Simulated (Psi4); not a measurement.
# BrF (bromine fluoride) at B3LYP/6-31G(d) (Cartesian functions), part 2 of 2

Psi4 1.11.

**3. The doublet cation, same level**

Contents of calc.dat:

```
memory 2200 MB

molecule system {
  1 2
  F      0.000000     0.000000     0.023210
  Br     0.000000     0.000000     1.776730
  symmetry c1
  no_reorient
  no_com
}

set basis 6-31G*
set reference uks
set puream false
set e_convergence 1e-09
set d_convergence 1e-08
set scf_type pk
set dft_radial_points 99
set dft_spherical_points 590
set maxiter 100

result, w = gradient("b3lyp", return_wfn=True)
oeprop(w, "QUADRUPOLE", "MAYER_INDICES", "WIBERG_LOWDIN_INDICES")
```

Launch:

```sh
$ psi4 calc.dat calc.out -n 1
```

calc.out:

```text
Psi4 1.11 release

gradient() will perform analytic gradient computation.

   => Loading Basis Set <=

    Name: 6-31G*
    Role: ORBITAL
    Keyword: BASIS

         ---------------------------------------------------------
                                   SCF
                              UKS Reference
                        1 Threads,   2098 MiB Core
         ---------------------------------------------------------

  ==> Geometry <==

    Molecular point group: c1
    Full point group: C_inf_v

    Geometry (in Angstrom), charge = 1, multiplicity = 2:

       Center              X                  Y                   Z               Mass
    ------------   -----------------  -----------------  -----------------  -----------------
         F            0.000000000000     0.000000000000     0.023210000000    18.998403162730
         BR           0.000000000000     0.000000000000     1.776730000000    78.918337600000

  Running in c1 symmetry.

  Rotational constants: A = ************  B =      0.06766  C =      0.06766 [cm^-1]
  Rotational constants: A = ************  B =   2028.51657  C =   2028.51657 [MHz]
  Nuclear repulsion =   95.060690132447888

  Charge       = 1
  Multiplicity = 2
  Electrons    = 43
  Nalpha       = 22
  Nbeta        = 21

  ==> Algorithm <==

  SCF Algorithm Type is PK.
  DIIS enabled.
  MOM disabled.
  Fractional occupation disabled.
  Guess Type is SAD.
  Energy threshold   = 1.00e-09
  Density threshold  = 1.00e-08
  Integral threshold = 1.00e-12

  ==> Primary Basis <==

  Basis Set: 6-31G*
    Blend: 6-31G*
    Number of shells: 18
    Number of basis functions: 50
    Number of Cartesian functions: 50
    Spherical Harmonics?: false
    Max angular momentum: 2

  ==> DFT Potential <==

   => LibXC <=

    Version 7.1.2

   => Composite Functional: B3LYP <=

    B3LYP Hyb-GGA Exchange-Correlation Functional

    Deriv               =              1
    GGA                 =           TRUE
    Meta                =          FALSE

    Exchange Hybrid     =           TRUE
    MP2 Hybrid          =          FALSE

   => Exchange Functionals <=

    0.0800   Slater exchange
    0.7200         Becke 88

   => Exact (HF) Exchange <=

    0.2000               HF

   => Correlation Functionals <=

    0.1900   Vosko, Wilk & Nusair (VWN5_RPA)
    0.8100   Lee, Yang & Parr

   => LibXC Density Thresholds  <==

    XC_HYB_GGA_XC_B3LYP:  1.00E-15

   => Molecular Quadrature <=

    Radial Scheme          =       TREUTLER
    Pruning Scheme         =           NONE
    Nuclear Scheme         =       TREUTLER

    Blocking Scheme        =         OCTREE
    BS radius alpha        =              1
    Pruning alpha          =              1
    Radial Points          =             99
    Spherical Points       =            590
    Total Points           =         108832
    Total Blocks           =            878
    Max Points             =            256
    Max Functions          =             50
    Weights Tolerance      =       1.00E-15

  ==> Integral Setup <==

  Using in-core PK algorithm.
   Calculation information:
      Number of atoms:                   2
      Number of AO shells:              18
      Number of primitives:             58
      Number of atomic orbitals:        50
      Number of basis functions:        50

      Integral cutoff                 1.00e-12
      Number of threads:                 1

  Performing in-core PK
  Using 1626900 doubles for integral storage.
  We computed 14001 shell quartets total.
  Whereas there are 14706 unique shell quartets.

  ==> DiskJK: Disk-Based J/K Matrices <==

    J tasked:                  Yes
    K tasked:                  Yes
    wK tasked:                  No
    Memory [MiB]:             1447
    Schwarz Cutoff:          1E-12

  Cached 100.0% of DFT collocation blocks in 0.124 [GiB].

  Minimum eigenvalue in the overlap matrix is 7.2456266220E-04.
  Reciprocal condition number of the overlap matrix is 1.4334595012E-04.
    Using symmetric orthogonalization.

  ==> Pre-Iterations <==

  SCF Guess: Superposition of Atomic Densities via on-the-fly atomic UHF (no occupation information).

   -------------------------
    Irrep   Nso     Nmo
   -------------------------
     A         50      50
   -------------------------
    Total      50      50
   -------------------------

  ==> Iterations <==

                        Total Energy        Delta E     RMS |[F,P]|

   @UKS iter SAD: -2671.98810911241799   -2.67199e+03   0.00000e+00
   @UKS iter   1: -2672.99787528916158   -1.00977e+00   3.01332e-02 DIIS/ADIIS
   @UKS iter   2: -2673.08691358002170   -8.90383e-02   2.36846e-02 DIIS/ADIIS
   @UKS iter   3: -2673.21111671146491   -1.24203e-01   2.95016e-03 DIIS/ADIIS
   @UKS iter   4: -2673.21723469713334   -6.11799e-03   1.33579e-03 DIIS/ADIIS
   @UKS iter   5: -2673.21880951471803   -1.57482e-03   1.34025e-04 DIIS/ADIIS
   @UKS iter   6: -2673.21882844695347   -1.89322e-05   2.61716e-05 DIIS
   @UKS iter   7: -2673.21882949462861   -1.04768e-06   5.48757e-06 DIIS
   @UKS iter   8: -2673.21882961502524   -1.20397e-07   4.38043e-06 DIIS
   @UKS iter   9: -2673.21882965034501   -3.53198e-08   3.86661e-07 DIIS
   @UKS iter  10: -2673.21882965113355   -7.88532e-10   1.88890e-07 DIIS
   @UKS iter  11: -2673.21882965123768   -1.04137e-10   5.24149e-08 DIIS
   @UKS iter  12: -2673.21882965125133   -1.36424e-11   8.36210e-09 DIIS
  Energy and wave function converged.

  ==> Post-Iterations <==

   Electrons on quadrature grid:
      Nalpha   =   21.9999997326 ; deviation = -2.674e-07
      Nbeta    =   20.9999997582 ; deviation = -2.418e-07
      Ntotal   =   42.9999994908 ; deviation = -5.092e-07

   @Spin Contamination Metric:   1.872797355E-03
   @S^2 Expected:                7.500000000E-01
   @S^2 Observed:                7.518727974E-01
   @S   Expected:                5.000000000E-01
   @S   Observed:                5.000000000E-01

    Orbital Energies [Eh]
    ---------------------

    Alpha Occupied:

       1A   -483.325522     2A    -62.978220     3A    -56.800756
       4A    -56.800191     5A    -56.792837     6A    -25.090713
       7A     -9.163759     8A     -6.995500     9A     -6.990566
      10A     -6.969476    11A     -3.092306    12A     -3.091478
      13A     -3.075994    14A     -3.071060    15A     -3.067257
      16A     -1.545526    17A     -1.161769    18A     -0.838321
      19A     -0.805971    20A     -0.780656    21A     -0.682798
      22A     -0.642420

    Alpha Virtual:

      23A     -0.457149    24A     -0.096682    25A      0.020461
      26A      0.021629    27A      0.038872    28A      0.177772
      29A      0.194998    30A      0.195915    31A      0.208516
      32A      0.363010    33A      0.863526    34A      0.929416
      35A      0.944738    36A      1.266614    37A      1.356497
      38A      1.516047    39A      1.516167    40A      1.577251
      41A      1.591371    42A      2.118511    43A      3.491572
      44A      4.270564    45A      4.271009    46A      4.321623
      47A      4.344885    48A      4.517492    49A      5.834097
      50A     89.810316

    Beta Occupied:

       1A   -483.323145     2A    -62.976864     3A    -56.799786
       4A    -56.794816     5A    -56.791863     6A    -25.083637
       7A     -9.160044     8A     -6.993846     9A     -6.980301
      10A     -6.967837    11A     -3.087659    12A     -3.085702
      13A     -3.075051    14A     -3.065336    15A     -3.063541
      16A     -1.529407    17A     -1.125721    18A     -0.827565
      19A     -0.773470    20A     -0.754283    21A     -0.630025

    Beta Virtual:

      22A     -0.555410    23A     -0.443654    24A     -0.090027
      25A      0.025079    26A      0.039836    27A      0.042103
      28A      0.214917    29A      0.218313    30A      0.235768
      31A      0.238105    32A      0.378508    33A      0.867964
      34A      0.948260    35A      0.951745    36A      1.269935
      37A      1.371990    38A      1.526108    39A      1.526335
      40A      1.589325    41A      1.592536    42A      2.126793
      43A      3.498636    44A      4.284351    45A      4.284738
      46A      4.335445    47A      4.347287    48A      4.522878
      49A      5.848766    50A     89.816201

    Final Occupation by Irrep:
              A
    DOCC [    21 ]
    SOCC [     1 ]
    NA   [    22 ]
    NB   [    21 ]

  @UKS Final Energy: -2673.21882965125133

   => Energetics <=

    Nuclear Repulsion Energy =             95.0606901324478883
    One-Electron Energy =               -3892.6021960438511087
    Two-Electron Energy =                1205.8385255594737373
    DFT Exchange-Correlation Energy =     -81.5158492993212604
    Empirical Dispersion Energy =           0.0000000000000000
    VV10 Nonlocal Energy =                  0.0000000000000000
    Total Energy =                      -2673.2188296512513261

  UHF NO Occupations:
  HONO-2 :   20  A 1.9996746
  HONO-1 :   21  A 1.9994832
  HONO-0 :   22  A 1.0000000
  LUNO+0 :   23  A 0.0005168
  LUNO+1 :   24  A 0.0003254
  LUNO+2 :   25  A 0.0000561
  LUNO+3 :   26  A 0.0000179

Computation Completed

Properties will be evaluated at   0.000000,   0.000000,   0.000000 [a0]

Properties computed using the SCF density matrix

 Multipole Moments:

 ------------------------------------------------------------------------------------
     Multipole            Electronic (a.u.)      Nuclear  (a.u.)        Total (a.u.)
 ------------------------------------------------------------------------------------

 L = 1.  Multiply by 2.5417464519 to convert [e a0] to [Debye]
 Dipole X            :         -0.0000000            0.0000000           -0.0000000
 Dipole Y            :         -0.0000000            0.0000000           -0.0000000
 Dipole Z            :       -114.6007777          117.9084034            3.3076257
 Magnitude           :                                                    3.3076257

 ------------------------------------------------------------------------------------

	total time  =         11 seconds =       0.18 minutes

         ------------------------------------------------------------
                                   SCF GRAD
         ------------------------------------------------------------

  ==> Geometry <==

    Molecular point group: c1
    Full point group: C_inf_v

    Geometry (in Angstrom), charge = 1, multiplicity = 2:

       Center              X                  Y                   Z               Mass
    ------------   -----------------  -----------------  -----------------  -----------------
         F            0.000000000000     0.000000000000     0.023210000000    18.998403162730
         BR           0.000000000000     0.000000000000     1.776730000000    78.918337600000

  Nuclear repulsion =   95.060690132447888

  ==> Basis Set <==

  Basis Set: 6-31G*
    Blend: 6-31G*
    Number of shells: 18
    Number of basis functions: 50
    Number of Cartesian functions: 50
    Spherical Harmonics?: false
    Max angular momentum: 2

  ==> DirectJKGrad: Integral-Direct SCF Gradients <==

    Gradient:                    1
    J tasked:                  Yes
    K tasked:                  Yes
    wK tasked:                  No
    Integrals threads:           1
    Schwarz Cutoff:          1E-12

  ==> DFT Potential <==

   => LibXC <=

    Version 7.1.2

   => Composite Functional: B3LYP <=

    B3LYP Hyb-GGA Exchange-Correlation Functional

    Deriv               =              1
    GGA                 =           TRUE
    Meta                =          FALSE

    Exchange Hybrid     =           TRUE
    MP2 Hybrid          =          FALSE

   => Exchange Functionals <=

    0.0800   Slater exchange
    0.7200         Becke 88

   => Exact (HF) Exchange <=

    0.2000               HF

   => Correlation Functionals <=

    0.1900   Vosko, Wilk & Nusair (VWN5_RPA)
    0.8100   Lee, Yang & Parr

   => LibXC Density Thresholds  <==

    XC_HYB_GGA_XC_B3LYP:  1.00E-15

   => Molecular Quadrature <=

    Radial Scheme          =       TREUTLER
    Pruning Scheme         =           NONE
    Nuclear Scheme         =       TREUTLER

    Blocking Scheme        =         OCTREE
    BS radius alpha        =              1
    Pruning alpha          =              1
    Radial Points          =             99
    Spherical Points       =            590
    Total Points           =         108832
    Total Blocks           =            878
    Max Points             =            256
    Max Functions          =             50
    Weights Tolerance      =       1.00E-15

  -Total Gradient:
     Atom            X                  Y                   Z
    ------   -----------------  -----------------  -----------------
       1        0.000000000000    -0.000000000000    -0.024397436630
       2       -0.000000000002     0.000000000001     0.024401400356

	total time  =          3 seconds =       0.05 minutes

Properties will be evaluated at   0.000000,   0.000000,   0.000000 [a0]
OEProp: No title given, name of density matrix used for the following properties is 'SCF alpha density'

 Multipole Moments:

 ------------------------------------------------------------------------------------
     Multipole            Electronic (a.u.)      Nuclear  (a.u.)        Total (a.u.)
 ------------------------------------------------------------------------------------

 L = 1.  Multiply by 2.5417464519 to convert [e a0] to [Debye]
 Dipole X            :         -0.0000000            0.0000000           -0.0000000
 Dipole Y            :         -0.0000000            0.0000000           -0.0000000
 Dipole Z            :       -114.6007777          117.9084034            3.3076257
 Magnitude           :                                                    3.3076257

 L = 2.  Multiply by 1.3450342976 to convert [e a0^2] to [Debye ang]
 Quadrupole XX       :        -13.8968074            0.0000000          -13.8968074
 Quadrupole XY       :         -0.6295483            0.0000000           -0.6295483
 Quadrupole XZ       :         -0.0000000            0.0000000           -0.0000000
 Quadrupole YY       :        -14.7341936            0.0000000          -14.7341936
 Quadrupole YZ       :         -0.0000000            0.0000000           -0.0000000
 Quadrupole ZZ       :       -395.9712951          394.5733116           -1.3979835
 Traceless XX        :        127.6372913         -131.5244372           -3.8871459
 Traceless YY        :        126.7999051         -131.5244372           -4.7245321
 Traceless ZZ        :       -254.4371964          263.0488744            8.6116780

 ------------------------------------------------------------------------------------

  Mayer Bond Indices:

  Total Bond Index:
  Irrep: 1 Size: 2 x 2

                 1                   2

    1     0.00000000000000     1.27136238169123
    2     1.27136238169123     0.00000000000000

  Alpha Contribution:
  Irrep: 1 Size: 2 x 2

                 1                   2

    1     0.00000000000000     0.48617474902522
    2     0.48617474902522     0.00000000000000

  Beta Contribution:
  Irrep: 1 Size: 2 x 2

                 1                   2

    1     0.00000000000000     0.78518763266601
    2     0.78518763266601     0.00000000000000

  Atomic Valences:

 #  #
 Irrep: 1
      1:    1.271362381691232
      2:    1.271362381691232

  Wiberg Bond Indices using Orthogonal Lowdin Orbitals:

  Total Bond Index:
  Irrep: 1 Size: 2 x 2

                 1                   2

    1     0.00000000000000     1.40705969903670
    2     1.40705969903670     0.00000000000000

  Alpha Contribution:
  Irrep: 1 Size: 2 x 2

                 1                   2

    1     0.00000000000000     0.55627660709399
    2     0.55627660709399     0.00000000000000

  Beta Contribution:
  Irrep: 1 Size: 2 x 2

                 1                   2

    1     0.00000000000000     0.85078309194271
    2     0.85078309194271     0.00000000000000

  Atomic Valences:

 #  #
 Irrep: 1
      1:    1.407059699036703
      2:    1.407059699036703

    Psi4 run time: 0:00:14.18
```

Run time: 17 s. Hardware: 1 thread of Intel Xeon at 2.50GHz (Skylake/Cascade Lake), shared host; peak memory 0.36 GiB.

**4. Summary of results**

The summary covers parts 1 to 2.

Level: B3LYP/6-31G* (Cartesian functions).

| quantity | value |
| --- | --- |
| singlet BrF: total energy | -2673.64844 Eh |
| singlet BrF: dipole moment | 1.33 D |
| singlet BrF: HOMO energy | -8.29 eV |
| singlet BrF: LUMO energy | -3.30 eV |
| singlet BrF: HOMO–LUMO gap | 4.99 eV |
| singlet BrF: largest force on an atom | 1.035 eV/Å |
| doublet cation: total energy | -2673.21883 Eh |
| doublet cation: HOMO energy (highest over α and β) | -17.14 eV |
| doublet cation: LUMO energy (lowest over α and β) | -15.11 eV |
| doublet cation: ⟨S²⟩ | 0.752 |
| doublet cation: largest force on an atom | 1.255 eV/Å |
| vertical ionisation energy (to the doublet cation) | 11.690 eV |

The vertical ionisation energy comes to 11.69 eV (270 kcal/mol). The largest force (singlet BrF) is 1.03 eV/Å: the shape isn't a stationary point for this species at this level. −ε(HOMO) before ionisation, 8.29 eV, is 3.40 eV below this ionisation energy. At B3LYP/6-31G*: The measured dipole moment is 1.42 D (NIST CCCBDB); the computed value is 0.09 D (6 %) too low.
